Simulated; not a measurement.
# Al2O3: energy over two strains

Aim: map the energy of Al₂O₃ (Cmc2_1, No. 36; 10 atoms in the cell) over two coordinates, and find its wells, ridges and stiffness.

Program: an electronic-structure code. Level of theory: DFT PBE, scalar-relativistic, plane waves, PAW. These are calculated values, not measurements.

8 further runs of the same task are left out: 8 set aside as unsound or not needed.

**1. The system as given**

The structure is orthorhombic, space group Cmc2_1 (No. 36). Conventional cell: a = 9.671 Å, b = 5.504 Å, c = 4.925 Å, α = 90.00°, β = 90.00°, γ = 90.00°. Al (site symmetry 1) has 4 O at 1.68 to 1.80 Å as nearest neighbours. Around O (site symmetry m) lie 2 Al at 1.68 Å. O (site symmetry 1) has 3 Al at 1.78 to 1.80 Å as nearest neighbours.

Coordinates:

```
CELL_PARAMETERS angstrom
4.83556 -2.75217 0.00000
4.83556 2.75217 0.00000
0.00000 0.00000 4.92453
ATOMIC_POSITIONS crystal
Al 0.99233 0.67136 0.93177
Al 0.32864 0.00767 0.93177
Al 0.67136 0.99233 0.43177
Al 0.00767 0.32864 0.43177
O 0.78090 0.21910 0.48915
O 0.89894 0.65884 0.58752
O 0.34116 0.10106 0.58752
O 0.65884 0.89894 0.08752
O 0.10106 0.34116 0.08752
O 0.21910 0.78090 0.98915
```

The structure comes from the Materials Project (structure only).

**2. A first look at the start**

Input file input.yaml:

```yaml
crystal:
  lattice:
    - [4.83555843, -2.75216853, 0.0]
    - [4.83555843, 2.75216853, 0.0]
    - [0.0, 0.0, 4.92453293]
  atoms:
    - { symbol: Al, position: [0.99232898, 0.67136322, 0.93177223] }
    - { symbol: Al, position: [0.32863678, 0.00767102, 0.93177223] }
    - { symbol: Al, position: [0.67136322, 0.99232898, 0.43177223] }
    - { symbol: Al, position: [0.00767102, 0.32863678, 0.43177223] }
    - { symbol: O, position: [0.78089821, 0.21910179, 0.4891512] }
    - { symbol: O, position: [0.89893713, 0.65883601, 0.58752217] }
    - { symbol: O, position: [0.34116399, 0.10106287, 0.58752217] }
    - { symbol: O, position: [0.65883601, 0.89893713, 0.08752217] }
    - { symbol: O, position: [0.10106287, 0.34116399, 0.08752217] }
    - { symbol: O, position: [0.21910179, 0.78089821, 0.9891512] }
basis:
  ecutwfc: 520.0
kpoints:
  mp_grid: { grid: [4, 4, 4] }
hamiltonian:
  xc: pbe
  pseudopotentials: { kind: paw, paw: { folder: soft_1 } }
scf:
  occupations: { method: gaussian, width: 0.1 }
output:
  forces: true
  stress: true
  eigenvalues: true
```

On the command line:

```console
$ dft run input.yaml --threads 4 --pin off --max-ram 8192MiB --backend cpu --events-out ev --progress --plain --runs-dir out
```

Output (excerpt; [...] marks lines left out):

```text
Warning: RAYON_NUM_THREADS=4 ignored (pool sized by the plan → 4); use --threads N
[...]
Pseudopotentials: kind: paw
Pseudopotential: Al, paw, valence charge 3, recommended cutoff 420 eV (normal), <dir>
Pseudopotential: O, paw, valence charge 6, recommended cutoff 420 eV (normal), <dir>
Functional definition: PBE
[...]
Crystal: 10 atoms, lattice volume = 131.074 Å³
Basis set: ecut = 520 eV, 3517 PW (Γ), exchange–correlation on 90×90×80 points (8 copies of the dense FFT grid, shifted against one another)
Bands: 34, of which v1, the nominal top of the filled ones, is band 24 counted from 1 (23 counted from 0)
Symmetry: 4 space group operations
Space group: Cmc21 (ITA 36), of the structure as read, at distance tolerance 5.1e-5 Å
[...]
E sigma→0 (E₀):  -5569.169258 eV
Fermi energy:    4.871026 eV
[...]
--- Forces (eV/Å), atoms counted from 1 ---
  atom   1  Al     0.07110656    -0.02385732    -0.02878559
  atom   2  Al    -0.07110656    -0.02385732    -0.02878559
  atom   3  Al     0.07110656     0.02385732    -0.02878559
  atom   4  Al    -0.07110656     0.02385732    -0.02878559
  atom   5  O      0.00000000     0.14518436     0.10428777
  atom   6  O      0.00062523    -0.01133471    -0.02335613
  atom   7  O     -0.00062523    -0.01133471    -0.02335613
  atom   8  O      0.00062523     0.01133471    -0.02335613
[...]
--- Stress (GPa, compression-positive) ---
        4.714995       0.000000       0.000000
        0.000000       4.544246       0.000000
        0.000000       0.000000       4.689622
  P = ⅓ Tr σ = 4.6496 GPa (46.496 kbar)
--- Band table (eV; the first three rows and the last of 21) ---
[...]
```

It took 2.7 s on 4 threads of Intel Xeon Gold 6455B (Sapphire Rapids), shared host; peak memory 0.51 GiB.

Read-out: pressure 4.6 GPa, largest force 0.18 eV/Å, gap on this mesh 4.35 eV. The gap decides the next run's mesh: 6×6×6 points and a smearing of 0.02 eV.

(Part 1 of 4 ends here.)
